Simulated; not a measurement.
# KSrRe4: from a guess to a relaxed structure, part 3 of 4

Where does this trial cell of KSrRe4 go when cell and atoms are let free?

DFT PBE, scalar-relativistic, plane waves, PAW. Earlier steps stand in the parts before.

## (6) Final relaxation

The end of the coarse run is made exact in the group found at a tolerance of 0.06 Å and reduced to its primitive cell.

Contents of input.yaml:

```yaml
crystal:
  lattice:
    - [5.6162072477, 0.0, 0.0]
    - [-2.8081036238, 4.8637781494, 0.0]
    - [0.0, 0.0, 4.4187906959]
  atoms:
    - { symbol: K, position: [0.0, 0.0, 0.0] }
    - { symbol: Sr, position: [0.6666666667, 0.3333333333, 0.0] }
    - { symbol: Re, position: [0.3333333333, 0.6666666667, 0.0] }
    - { symbol: Re, position: [0.6604663894, 0.8302331947, 0.5] }
    - { symbol: Re, position: [0.1697668053, 0.8302331947, 0.5] }
    - { symbol: Re, position: [0.1697668053, 0.3395336106, 0.5] }
basis:
  ecutwfc: 420
kpoints:
  mp_grid: { grid: [12, 12, 8] }
hamiltonian:
  xc: pbe
scf:
  occupations: { method: gaussian, width: 0.1 }
output:
  forces: true
  stress: true
  eigenvalues: true
  write_density: true
  write_potential: true
  elf: true
  volumetric_format: npy
relax:
  adjacent_minimum: "off"
  f_tol: 0.01
  max_steps: 80
  cell: { stress_tol: 0.05 }
```

Command:

```
> dft run input.yaml --threads 1 --pin off --max-ram 2560MiB --backend cpu --events-out ev --progress --plain --runs-dir out
```

Standard output:

```text
Warning: RAYON_NUM_THREADS=1 ignored (pool sized by the plan → 1); use --threads N
Engine: dft, x86_64-unknown-linux-gnu
Pseudopotentials: kind: paw
Pseudopotential: K, paw, valence charge 9, recommended cutoff 420 eV (normal), K.paw
Pseudopotential: Sr, paw, valence charge 10, recommended cutoff 420 eV (normal), Sr.paw
Pseudopotential: Re, paw, valence charge 15, recommended cutoff 420 eV (normal), Re.paw
Functional definition: PBE
  parameter kappa = 0.804
  parameter beta = 0.06672455060314922
  exchange = pbe_x(kappa = kappa, mu = beta*pi^2/3)
  correlation = pbe_c(beta = beta)
Crystal: 6 atoms, lattice volume = 120.704 Å³
Basis set: ecut = 420 eV, 2343 PW (Γ), exchange–correlation on 80×80×60 points (8 copies of the dense FFT grid, shifted against one another)
Bands: 48, of which v1, the nominal top of the filled ones, is band 40 counted from 1 (39 counted from 0)
Symmetry: 12 space group operations
Space group: P-6m2 (ITA 187), of the structure as read, at distance tolerance 4.9e-5 Å
k-points: 95 of 1152 (time reversal used)
Non-local potential: K, projectors of the file, l = 0: 3, l = 1: 2, l = 2: 2
Non-local potential: Sr, projectors of the file, l = 0: 3, l = 1: 2, l = 2: 2
Non-local potential: Re, projectors of the file, l = 0: 3, l = 1: 2, l = 2: 2, l = 3: 1
PAW form: soft (Blöchl's): semilocal exchange-correlation on the pseudo side does not see the compensation charge
PAW one-centre angular grid: K, 110 points (default); XC on 64 Gauss nodes
PAW one-centre angular grid: Sr, 110 points (default); XC on 64 Gauss nodes
PAW one-centre angular grid: Re, 590 points (default); XC on 64 Gauss nodes
Initial density: superposition of atomic densities (neutral atoms: chi_scale 0, normalization atom), corrected by the library's trained network
Initial wavefunctions: pseudopotential atomic-orbital guess
Functional: x = pbe(κ = 0.804, μ = 0.2195149727645171), c = pbe(β = 0.06672455060314922)
SCF iter   1: F=—  HF=-48546.767546 eV  |F-HF|=—  |Δ(HF+E_count)|=         —  Δρ=1.26e-2  dr2=3.58e-1  ethr=1.77e-3  ⟨swp⟩=7.1  Hψ=17710  notcnv=0
preconditioner: auto → Kerker (q_TF=auto, 2.542 Å⁻¹)  [metal: Δε(μ)=0.025 eV  Ē_g=7.471 eV  σ=0.100 eV  W_gap=0.14  n_scr=26 (ndim 8)  ℏωp=22.2 eV  f_vac=0.000  D(μ)=5.55/eV (n_scr^D=46)]
SCF iter   2: F=—  HF=-48546.728791 eV  |F-HF|=—  |Δ(HF+E_count)|=   3.88e-2  Δρ=6.70e-3  dr2=1.23e-1  ethr=4.53e-4  ⟨swp⟩=1.2  Hψ=5352  notcnv=0  defer=3
SCF iter   3: F=—  HF=-48546.706663 eV  |F-HF|=—  |Δ(HF+E_count)|=   2.21e-2  Δρ=1.33e-3  dr2=6.83e-3  ethr=1.56e-4  ⟨swp⟩=2.0  Hψ=5441  notcnv=0  defer=3
SCF iter   4: F=—  HF=-48546.704829 eV  |F-HF|=—  |Δ(HF+E_count)|=   1.83e-3  Δρ=5.02e-4  dr2=8.01e-4  ethr=8.64e-6  ⟨swp⟩=2.0  Hψ=5843  notcnv=0  defer=3
SCF iter   5: F=—  HF=-48546.704666 eV  |F-HF|=—  |Δ(HF+E_count)|=   1.64e-4  Δρ=1.86e-4  dr2=7.92e-5  ethr=1.01e-6  ⟨swp⟩=2.0  Hψ=5536  notcnv=0  defer=3
SCF iter   6: F=—  HF=-48546.704711 eV  |F-HF|=—  |Δ(HF+E_count)|=   4.57e-5  Δρ=4.85e-5  dr2=3.92e-6  ethr=1.00e-7  ⟨swp⟩=2.0  Hψ=6590  notcnv=0  defer=171
SCF iter   7: F=—  HF=-48546.704713 eV  |F-HF|=—  |Δ(HF+E_count)|=   1.38e-6  Δρ=1.25e-5  dr2=3.50e-7  ethr=4.96e-9  ⟨swp⟩=2.0  Hψ=6651  notcnv=0  defer=171
SCF iter   8: F=-48546.704713 eV  HF=-48546.704713 eV  |F-HF|=1.55e-8  |Δ(HF+E_count)|=   1.03e-7  Δρ=3.89e-6  dr2=4.09e-8  ethr=1.27e-10  ⟨swp⟩=15.5  Hψ=33465  notcnv=0
SCF 1 converged in 8 iterations: F = -48546.704713 eV  dr2 = 4.09e-8
relax step   1: F+E_penalty+E_count = -48546.70471278 eV  Δ(F+E_penalty+E_count) = +0.000e0 eV  max|allowed force component| = 1.029e-1 eV/Å  Δτ_max = 0.0000 Å  P = -0.074 GPa  Ω = 120.704 Å³  (8 SCF iters, dr2 threshold 1.00e-7 eV, accepted)
Crystal: 6 atoms, lattice volume = 120.471 Å³
Initial density: handed on by an earlier stage of this run
Initial wavefunctions: those handed on with the density
iter 1 solved again at ethr=2.07e-5 eV; its pass at ethr=3.10e-3 eV (dr2=1.64e-2 eV) is discarded
SCF iter   1: F=—  HF=-48546.708094 eV  |F-HF|=—  |Δ(HF+E_count)|=         —  Δρ=2.47e-3  dr2=1.64e-2  ethr=2.07e-5  ⟨swp⟩=1.3  Hψ=19760  notcnv=0
preconditioner: auto → Kerker (q_TF=auto, 2.543 Å⁻¹)  [metal: Δε(μ)=0.013 eV  Ē_g=7.532 eV  σ=0.100 eV  W_gap=0.07  n_scr=26 (ndim 8)  ℏωp=22.2 eV  f_vac=0.000  D(μ)=5.81/eV (n_scr^D=46)]
SCF iter   2: F=—  HF=-48546.706802 eV  |F-HF|=—  |Δ(HF+E_count)|=   1.29e-3  Δρ=1.19e-3  dr2=3.89e-3  ethr=2.07e-5  ⟨swp⟩=1.0  Hψ=4560  notcnv=0
SCF iter   3: F=—  HF=-48546.706359 eV  |F-HF|=—  |Δ(HF+E_count)|=   4.43e-4  Δρ=1.42e-4  dr2=3.82e-5  ethr=4.93e-6  ⟨swp⟩=1.1  Hψ=4579  notcnv=0
SCF iter   4: F=—  HF=-48546.706408 eV  |F-HF|=—  |Δ(HF+E_count)|=   4.90e-5  Δρ=2.65e-5  dr2=1.11e-6  ethr=4.83e-8  ⟨swp⟩=2.0  Hψ=6043  notcnv=0
iter 5 did not close the SCF: its close was put off for the readings that it lacked (scf_convergence_deferred on its scf_iter line)
SCF iter   5: F=-48546.706408 eV  HF=-48546.706408 eV  |F-HF|=6.11e-8  |Δ(HF+E_count)|=   9.37e-8  Δρ=7.91e-6  dr2=1.24e-7  ethr=1.41e-9  ⟨swp⟩=2.0  Hψ=6424  notcnv=0
SCF iter   6: F=-48546.706408 eV  HF=-48546.706408 eV  |F-HF|=4.67e-9  |Δ(HF+E_count)|=   1.34e-8  Δρ=2.17e-6  dr2=9.76e-9  ethr=1.57e-10  ⟨swp⟩=7.3  Hψ=30209  notcnv=0
SCF 2 converged in 6 iterations: F = -48546.706408 eV  dr2 = 9.76e-9
relax step   2: F+E_penalty+E_count = -48546.70640804 eV  Δ(F+E_penalty+E_count) = -1.695e-3 eV  max|allowed force component| = 8.229e-2 eV/Å  Δτ_max = 0.0087 Å  P = +0.368 GPa  Ω = 120.471 Å³  energy of the carried Pulay correction = +1.101e-4 eV  (6 SCF iters, dr2 threshold 6.00e-7 eV, accepted)
Crystal: 6 atoms, lattice volume = 120.869 Å³
Basis set: ecut = 420 eV, 2367 PW (Γ), exchange–correlation on 80×80×60 points (8 copies of the dense FFT grid, shifted against one another)
iter 1 solved again at ethr=1.50e-6 eV; its pass at ethr=3.10e-3 eV (dr2=1.18e-3 eV) is discarded
SCF iter   1: F=—  HF=-48546.706993 eV  |F-HF|=—  |Δ(HF+E_count)|=         —  Δρ=6.48e-4  dr2=1.21e-3  ethr=1.50e-6  ⟨swp⟩=2.7  Hψ=18672  notcnv=0
preconditioner: auto → Kerker (q_TF=auto, 2.542 Å⁻¹)  [metal: Δε(μ)=0.009 eV  Ē_g=7.517 eV  σ=0.100 eV  W_gap=0.05  n_scr=26 (ndim 8)  ℏωp=22.1 eV  f_vac=0.000  D(μ)=5.89/eV (n_scr^D=58)]
SCF iter   2: F=—  HF=-48546.706903 eV  |F-HF|=—  |Δ(HF+E_count)|=   8.98e-5  Δρ=3.14e-4  dr2=2.95e-4  ethr=1.50e-6  ⟨swp⟩=1.0  Hψ=4560  notcnv=0
SCF iter   3: F=—  HF=-48546.706919 eV  |F-HF|=—  |Δ(HF+E_count)|=   1.59e-5  Δρ=4.13e-5  dr2=5.00e-6  ethr=3.73e-7  ⟨swp⟩=1.1  Hψ=4576  notcnv=0
iter 4 did not close the SCF: its close was put off for the readings that it lacked (scf_convergence_deferred on its scf_iter line)
SCF iter   4: F=-48546.706917 eV  HF=-48546.706917 eV  |F-HF|=1.97e-7  |Δ(HF+E_count)|=   1.65e-6  Δρ=1.05e-5  dr2=2.93e-7  ethr=6.33e-9  ⟨swp⟩=2.0  Hψ=6009  notcnv=0
iter 5 did not close the SCF: its close was put off for the readings that it lacked (scf_convergence_deferred on its scf_iter line)
SCF iter   5: F=-48546.706917 eV  HF=-48546.706917 eV  |F-HF|=3.34e-8  |Δ(HF+E_count)|=   8.29e-8  Δρ=3.77e-6  dr2=4.48e-8  ethr=3.71e-10  ⟨swp⟩=2.0  Hψ=6618  notcnv=0
SCF iter   6: F=-48546.706917 eV  HF=-48546.706917 eV  |F-HF|=9.60e-10  |Δ(HF+E_count)|=   9.98e-9  Δρ=1.01e-6  dr2=1.82e-9  ethr=5.67e-11  ⟨swp⟩=7.0  Hψ=29173  notcnv=0
SCF 3 converged in 6 iterations: F = -48546.706917 eV  dr2 = 1.82e-9
relax step   3: F+E_penalty+E_count = -48546.70691696 eV  Δ(F+E_penalty+E_count) = -5.089e-4 eV  max|allowed force component| = 6.603e-3 eV/Å  Δτ_max = 0.0028 Å  P = -0.161 GPa  Ω = 120.869 Å³  energy of the carried Pulay correction = -7.824e-5 eV  (6 SCF iters, dr2 threshold 4.56e-7 eV, accepted)
Crystal: 6 atoms, lattice volume = 120.696 Å³
iter 1 solved again at ethr=4.24e-8 eV; its pass at ethr=3.10e-3 eV (dr2=3.35e-5 eV) is discarded
SCF iter   1: F=—  HF=-48546.707046 eV  |F-HF|=—  |Δ(HF+E_count)|=         —  Δρ=1.55e-4  dr2=3.87e-5  ethr=4.24e-8  ⟨swp⟩=2.8  Hψ=19352  notcnv=0
preconditioner: auto → Kerker (q_TF=auto, 2.542 Å⁻¹)  [metal: Δε(μ)=0.013 eV  Ē_g=7.524 eV  σ=0.100 eV  W_gap=0.07  n_scr=26 (ndim 8)  ℏωp=22.2 eV  f_vac=0.000  D(μ)=5.86/eV (n_scr^D=58)]
SCF iter   2: F=—  HF=-48546.707093 eV  |F-HF|=—  |Δ(HF+E_count)|=   4.68e-5  Δρ=8.22e-5  dr2=1.11e-5  ethr=4.24e-8  ⟨swp⟩=1.0  Hψ=4560  notcnv=0
SCF iter   3: F=—  HF=-48546.707090 eV  |F-HF|=—  |Δ(HF+E_count)|=   2.26e-6  Δρ=1.16e-5  dr2=2.67e-7  ethr=1.41e-8  ⟨swp⟩=2.0  Hψ=5961  notcnv=0
iter 4 did not close the SCF: its close was put off for the readings that it lacked (scf_convergence_deferred on its scf_iter line)
SCF iter   4: F=-48546.707090 eV  HF=-48546.707090 eV  |F-HF|=7.89e-9  |Δ(HF+E_count)|=   6.61e-8  Δρ=3.16e-6  dr2=1.92e-8  ethr=3.38e-10  ⟨swp⟩=2.0  Hψ=6027  notcnv=0
iter 5 did not close the SCF: its close was put off for the readings that it lacked (scf_convergence_deferred on its scf_iter line)
SCF iter   5: F=-48546.707090 eV  HF=-48546.707090 eV  |F-HF|=4.15e-10  |Δ(HF+E_count)|=   2.27e-9  Δρ=9.18e-7  dr2=1.71e-9  ethr=2.43e-11  ⟨swp⟩=2.0  Hψ=6534  notcnv=0
SCF iter   6: F=-48546.707090 eV  HF=-48546.707090 eV  |F-HF|=0.00e0  |Δ(HF+E_count)|=  7.28e-11  Δρ=2.63e-7  dr2=1.45e-10  ethr=2.16e-12  ⟨swp⟩=6.0  Hψ=25794  notcnv=0
SCF 4 converged in 6 iterations: F = -48546.707090 eV  dr2 = 1.45e-10
relax step   4: F+E_penalty+E_count = -48546.70709020 eV  Δ(F+E_penalty+E_count) = -1.732e-4 eV  max|allowed force component| = 1.881e-3 eV/Å  Δτ_max = 0.0009 Å  P = +0.010 GPa  Ω = 120.696 Å³  energy of the carried Pulay correction = +3.382e-6 eV  (6 SCF iters, dr2 threshold 6.84e-8 eV, accepted)
Initial wavefunctions: pseudopotential atomic-orbital guess (no wavefunctions were taken with the density)
iter 1 solved again at ethr=1.11e-6 eV; its pass at ethr=3.10e-3 eV (dr2=8.73e-4 eV) is discarded
SCF iter   1: F=—  HF=-48546.707045 eV  |F-HF|=—  |Δ(HF+E_count)|=         —  Δρ=1.68e-5  dr2=4.18e-8  ethr=1.11e-6  ⟨swp⟩=3.2  Hψ=29432  notcnv=0
eigensolver tolerance schedule: the retry pair's looser diagonalisation over-reported the residual by 20864.56 of it (diagonalisation noise at an unbounded share of the residual, at the tolerance the schedule requests for it); recorded, not acted on — ethr = c·dr2/N_el stays at c = 1.0e-1
preconditioner: auto → Kerker (q_TF=auto, 2.542 Å⁻¹)  [metal: Δε(μ)=0.014 eV  Ē_g=7.524 eV  σ=0.100 eV  W_gap=0.08  n_scr=26 (ndim 8)  ℏωp=22.2 eV  f_vac=0.000  D(μ)=5.86/eV (n_scr^D=58)]
SCF iter   2: F=—  HF=-48546.707093 eV  |F-HF|=—  |Δ(HF+E_count)|=   4.80e-5  Δρ=8.74e-6  dr2=1.06e-8  ethr=5.30e-11  ⟨swp⟩=4.0  Hψ=13486  notcnv=0
SCF iter   3: F=—  HF=-48546.707093 eV  |F-HF|=—  |Δ(HF+E_count)|=   1.16e-7  Δρ=3.41e-6  dr2=1.77e-9  ethr=1.34e-11  ⟨swp⟩=1.3  Hψ=5073  notcnv=0
iter 4 did not close the SCF: its close was put off for the readings that it lacked (scf_convergence_deferred on its scf_iter line)
SCF iter   4: F=-48546.707093 eV  HF=-48546.707093 eV  |F-HF|=3.64e-11  |Δ(HF+E_count)|=   1.92e-8  Δρ=2.03e-7  dr2=5.69e-11  ethr=2.24e-12  ⟨swp⟩=2.2  Hψ=5939  notcnv=0
iter 5 did not close the SCF: its close was put off for the readings that it lacked (scf_convergence_deferred on its scf_iter line)
SCF iter   5: F=-48546.707093 eV  HF=-48546.707093 eV  |F-HF|=2.18e-11  |Δ(HF+E_count)|=    0.00e0  Δρ=7.89e-8  dr2=1.70e-11  ethr=1.00e-12  ⟨swp⟩=1.0  Hψ=4560  notcnv=0
iter 6 did not close the SCF: its close was put off for the readings that it lacked (scf_convergence_deferred on its scf_iter line)
SCF iter   6: F=-48546.707093 eV  HF=-48546.707093 eV  |F-HF|=7.28e-12  |Δ(HF+E_count)|=  1.46e-11  Δρ=3.59e-8  dr2=2.79e-12  ethr=1.00e-12  ⟨swp⟩=1.0  Hψ=4560  notcnv=0
iter 7 did not close the SCF: its close was put off for the readings that it lacked (scf_convergence_deferred on its scf_iter line)
SCF iter   7: F=-48546.707093 eV  HF=-48546.707093 eV  |F-HF|=7.28e-12  |Δ(HF+E_count)|=    0.00e0  Δρ=1.10e-8  dr2=1.55e-13  ethr=1.00e-12  ⟨swp⟩=1.0  Hψ=4560  notcnv=0
SCF iter   8: F=-48546.707093 eV  HF=-48546.707093 eV  |F-HF|=1.46e-11  |Δ(HF+E_count)|=  2.91e-11  Δρ=3.11e-9  dr2=1.46e-14  ethr=1.00e-12  ⟨swp⟩=4.0  Hψ=16152  notcnv=0
SCF 5 converged in 8 iterations: F = -48546.707093 eV  dr2 = 1.46e-14
relax step   5: F+E_penalty+E_count = -48546.70709278 eV  Δ(F+E_penalty+E_count) = -2.585e-6 eV  max|allowed force component| = 1.871e-3 eV/Å  Δτ_max = 0.0000 Å  P = +0.010 GPa  Ω = 120.696 Å³  stress off target by 4.48e-2 GPa  SCF on the basis re-selected at this cell (its energy is not comparable with the rows above)  (8 SCF iters)
basis re-selected at this cell: Δ(F+E_penalty+E_count) = -2.585e-6 eV, ΔP = -0.000 GPa vs the last step (what re-selecting the basis moved, of the pressure what is left beyond the Pulay correction that the steps carried, after the strain that the cell walked since its last selection, with what the two solves' SCF thresholds leave and, on support functions, any second-order correction that the steps lacked; it is no measure of the basis error at this ecutwfc). This SCF's stress stands 4.48e-2 GPa from its target on what of the cell is left free (relax.cell.stress_tol is 5.00e-2 GPa) and its largest allowed force component is 1.87e-3 eV/Å (relax.f_tol is 1.00e-2 eV/Å): within both
SCF converged after 8 iterations
Free energy (F): -48546.707093 eV
Harris-Foulkes:  -48546.707093 eV  (|F-HF|=1.46e-11)
Internal energy: -48546.677782 eV  (E = F + TS)
E sigma→0 (E₀):  -48546.692438 eV
Entropy (-TS):   -0.029310 eV (-4.885 meV/atom)
Fermi energy:    15.219198 eV
--- Per-component energies (eV) ---
  E_band       = -811.870938
  E_kinetic    = 2654.073758
  E_local      = -6018.326598  (includes V_loc(G=0)·N_el)
  E_nonlocal   = 422.937738
  E_hartree    = 2155.333458
  E_xc         = -1917.044317
  E_vxc        = -1534.144456  (∫ρ·V_xc dr)
  E_paw        = -38115.543805  (= ΣΔE_a)
  E_vpaw       = -647.077979  (= ΣTr[D̂ρ^β])
  E_aug_tail   = -0.000317  (compensation charges beyond the density's cutoff)
  E_ewald      = -7728.107700
  E_smearing   = -0.029310  (= −TS)
  E_closure    = 0.000000  (closes the sum)
  Σ components = -48546.707093   (vs F -48546.707093, Δ=0.00e0)
--- Forces (eV/Å), atoms counted from 1 ---
  atom   1  K      0.00000000    -0.00000000     0.00000000
  atom   2  Sr    -0.00000000     0.00000000     0.00000000
  atom   3  Re    -0.00000000     0.00000000     0.00000000
  atom   4  Re     0.00162039     0.00093553     0.00000000
  atom   5  Re    -0.00162039     0.00093553     0.00000000
  atom   6  Re    -0.00000000    -0.00187106     0.00000000
  max |Σ_I F_I| component: 6.01e-17 eV/Å
--- Stress (GPa, compression-positive) ---
       -0.007750      -0.000000       0.000000
       -0.000000      -0.007750       0.000000
        0.000000       0.000000       0.044771
  P = ⅓ Tr σ = 0.0098 GPa (0.098 kbar)
--- Band table (eV; the first three rows and the last of 95) ---
  k-point 0: bands = ["-64.4544", "-64.3972", "-64.3972", "-64.2944", "-26.8270", "-26.6857", "-26.4804", "-26.4804", "-26.2360", "-26.2360", "-26.1465", "-26.1465", "-26.0663", "-26.0089", "-26.0089", "-25.9401", "-19.1238", "-14.6756", "-1.3456", "-1.3456", "-1.1103", "1.1989", "1.5581", "1.5581", "7.8551", "10.4791", "11.8192", "11.8192", "11.9609", "11.9609", "12.1257", "12.7166", "13.2308", "13.2308", "14.3729", "15.0511", "15.0511", "15.1192", "15.1192", "16.3002", "16.3596", "16.3596", "16.7573", "16.7573", "17.1939", "18.4984", "18.4984", "18.8898"]
  k-point 1: bands = ["-64.4531", "-64.3972", "-64.3972", "-64.2957", "-26.8669", "-26.6261", "-26.4784", "-26.4784", "-26.2753", "-26.2753", "-26.1145", "-26.1145", "-26.0663", "-26.0034", "-26.0034", "-25.9609", "-19.1232", "-14.6736", "-1.3457", "-1.3457", "-1.1259", "1.1758", "1.5671", "1.5671", "8.0514", "10.5794", "11.6950", "11.6950", "11.8775", "12.0938", "12.0938", "12.5496", "13.2703", "13.2703", "14.5494", "14.5494", "14.7748", "15.6711", "15.6711", "16.2711", "16.3734", "16.3734", "16.8833", "16.8833", "17.1151", "18.1437", "18.1437", "18.4402"]
  k-point 2: bands = ["-64.4499", "-64.3971", "-64.3971", "-64.2990", "-26.9206", "-26.5163", "-26.4722", "-26.4722", "-26.3347", "-26.3347", "-26.0786", "-26.0786", "-26.0663", "-26.0195", "-25.9855", "-25.9855", "-19.1219", "-14.6687", "-1.3460", "-1.3460", "-1.1632", "1.1256", "1.5891", "1.5891", "8.5628", "10.7564", "11.3345", "11.4610", "11.4610", "12.3468", "12.3468", "12.6099", "13.3875", "13.3875", "14.2315", "14.2315", "14.9818", "16.0928", "16.0928", "16.2026", "16.5222", "16.5222", "17.0860", "17.0860", "17.1078", "17.4182", "17.4182", "17.6622"]
  k-point 94: bands = ["-64.4278", "-64.4145", "-64.3971", "-64.3039", "-26.7878", "-26.4893", "-26.4317", "-26.4061", "-26.3398", "-26.2922", "-26.1849", "-26.1812", "-26.1762", "-26.0787", "-25.9672", "-25.9534", "-19.1180", "-14.6647", "-1.3774", "-1.2922", "-1.1936", "1.0798", "1.5684", "1.6623", "10.5571", "10.9621", "11.4021", "11.7919", "12.3009", "12.8724", "12.9438", "12.9717", "13.0535", "13.6652", "13.6756", "13.9666", "14.2057", "14.4348", "14.7100", "15.0441", "15.1693", "15.4278", "15.5639", "16.1684", "17.0531", "18.5195", "18.5517", "18.5985"]
--- Relaxed structure (4 steps of the walk, 4 accepted, 1 SCFs on fresh bases) ---
  F+E_penalty+E_count = -48546.70709278 eV   max|allowed force component| = 1.871e-3 eV/Å   (the final SCF, on the basis selected at the relaxed cell)
  cell:  # Å, volume = 120.6965 Å³
    - [5.602859412023177, -2.8798871378185778e-11, 0.0]
    - [-2.801429705986648, 4.852218584659215, 0.0]
    - [0.0, 0.0, 4.439606709293769]
  atoms:
    - { symbol: K, position: [-5.535779365847595e-20, -6.687407232698773e-20, 0.0] }
    - { symbol: Sr, position: [0.6666666666666666, 0.33333333333333326, 0.0] }
    - { symbol: Re, position: [0.3333333333333333, 0.6666666666666667, 0.0] }
    - { symbol: Re, position: [0.6594454256708545, 0.8297227128354273, 0.5] }
    - { symbol: Re, position: [0.17027728716457266, 0.8297227128354273, 0.5] }
    - { symbol: Re, position: [0.17027728716457272, 0.34055457432914543, 0.5] }
```

Run time: 4 min. Hardware: 1 thread of Intel Xeon Platinum 8259CL at 2.50GHz (Skylake/Cascade Lake), shared host; peak memory 0.72 GiB.

Step by step:

```csv
step,energy from step 1 (eV/cell),largest force component (eV/Å),pressure (GPa),volume (Å³)
1,0.0000,0.1029,-0.07,120.70
2,-0.0017,0.0823,0.37,120.47
3,-0.0022,0.0066,-0.16,120.87
4,-0.0024,0.0019,0.01,120.70
5,-0.0024,0.0019,0.01,120.70
```

Step 1 is the start. Step 5 repeats the geometry before it on a plane-wave basis chosen anew for that cell, so its energy need not be comparable with the rows above.

|  | before | after | change |
| --- | --- | --- | --- |
| a (Å) | 5.616 | 5.603 | -0.2 % |
| b (Å) | 5.616 | 5.603 | -0.2 % |
| c (Å) | 4.419 | 4.440 | +0.5 % |
| volume (Å³/atom) | 20.12 | 20.12 | 0.0 % |
| shortest distance (Å) | 2.723 | 2.726 | +0.1 % |
| space group (0.01 Å) | P-6m2 | P-6m2 | same |

The run keeps the 12 symmetry operations of the start, so it could not have lowered the symmetry.

Density in a lattice plane of the grid's cell (edges 5.60 and 5.60 Å, at 0.000 of the third edge), which holds K and Sr and Re.

Ten even steps from ' ' (0.07 e/Å³) to '@' (6.85 e/Å³):
```
++==--..                                ..--++**
--::..                                  ..--====
..                ........              ....::::
              ..--====--..                      
            ::++##@@%%++::                      
          ::**@@@@@@%%++::                      
        ..==%%@@@@@@##--..                      
        ::++%%@@@@##--..                        
        ::==****==::..                          
        ..::::::..              ..........      
                              ..::----::..      
                          ..::----------..      
                          ::----::::--::..      
                        ..----::::----..        
                        ..----------..          
                        ..::::::::..            
..::::....                ......                
--====--..                                  ..::
++**++--..                                ..--++
****==::                                  ::==**
```
Columns run along the first of these edges and rows up along the second, over one cell in 24 and 20 even steps from the bottom left corner. Atoms in the plane (fractional): K at (1.00, 1.00), Sr at (0.67, 0.33), Re at (0.33, 0.67).

ELF in the same plane.

Values, 12 rows by 12 columns:
```
0.83 0.74 0.13 0.25 0.33 0.24 0.24 0.34 0.26 0.11 0.79 0.84
0.63 0.13 0.24 0.32 0.38 0.53 0.36 0.33 0.24 0.11 0.65 0.82
0.07 0.25 0.32 0.48 0.70 0.72 0.48 0.33 0.26 0.07 0.14 0.15
0.22 0.33 0.38 0.70 0.33 0.71 0.38 0.34 0.22 0.05 0.03 0.05
0.19 0.24 0.53 0.72 0.71 0.53 0.24 0.19 0.09 0.22 0.22 0.08
0.15 0.24 0.36 0.48 0.38 0.24 0.15 0.20 0.72 0.85 0.75 0.18
0.19 0.34 0.33 0.33 0.34 0.19 0.20 0.82 0.70 0.71 0.82 0.19
0.22 0.26 0.24 0.26 0.22 0.09 0.72 0.70 0.02 0.68 0.74 0.09
0.07 0.11 0.11 0.07 0.05 0.22 0.85 0.71 0.68 0.85 0.25 0.04
0.63 0.79 0.65 0.14 0.03 0.22 0.75 0.82 0.74 0.25 0.03 0.16
0.83 0.84 0.82 0.15 0.05 0.08 0.18 0.19 0.09 0.04 0.16 0.79
0.53 0.83 0.63 0.07 0.22 0.19 0.15 0.19 0.22 0.07 0.63 0.83
```
Columns run along the first of these edges and rows up along the second, over one cell in 12 and 12 even steps from the bottom left corner. Atoms in the plane (fractional): K at (1.00, 1.00), Sr at (0.67, 0.33), Re at (0.33, 0.67).

Both are smooth fields of the valence electrons: close to the nuclei they are not physical.

Maxima of ELF outside the ion cores: 0.60 between the atoms, 1.7 Å from Re; 0.46 on the Re–Re line, 1.4 Å from Re.

[end of part 3 of 4]
